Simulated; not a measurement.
# Cr⁺ in [Ar] 3d5: an all-electron calculation

Aim: the levels, the sizes of the orbitals and the parts of the energy of the chromium ion Cr+.

The numbers are computed with a radial shooting solver on a logarithmic mesh, Libxc functionals (non-relativistic Kohn-Sham, PBE, spin-polarised, spherical densities, point nucleus; open shells are filled with parallel spins first), except any that are marked as measured or tabulated.

**1. Starting point**

| Item | Value |
| --- | --- |
| element | chromium (Z = 24) |
| charge | +1 |
| electrons | 23 |
| configuration | [Ar] 3d5 |

Outer shells as boxes (Hund's rule):

Cr⁺
```
[Ar] core
3d [↑ ][↑ ][↑ ][↑ ][↑ ]
```

**2. The run**

The run's settings:

```text
Z 24
configuration [Ar] 3d5
relativity non-relativistic
functional pbe,pbe
spin polarised
nucleus point
```

What does the calculation give?

The runs gave:

| quantity | value |
| --- | --- |
| total energy | -1043.96404 hartree |
| exchange-correlation share of it | 4.64 % |
| −T/E | 0.9992 |
| highest occupied level | 3d up, -10.990 eV |
| most extended occupied level | 3d up, <r> = 1.37 bohr |
| radius at density 0.001 e/bohr³ | 3.54 bohr |
| maxima of the radial density | 3 |
| ionisation energy, NIST | 16.486 (exp.) eV |

**Reading.** The radial density shows 3 maxima for 3 occupied principal shells. The ratio −T/E is 0.9992; for a non-relativistic Coulomb system it is 1 up to the kinetic part of correlation. Minus the highest eigenvalue, 10.990 eV, is 67 % of the tabulated ionisation energy (16.486 eV); the potential of a semilocal functional falls off too fast, so its top eigenvalue is too shallow. Open shells are spherical and high-spin; term and fine-structure splittings are not resolved.

**Sources of the measured values.**

NIST reports: ionisation energy of Cr⁺ 16.4863 eV.

Cost: the run behind this took 0.12 s (wall time) on one thread (processor not recorded).
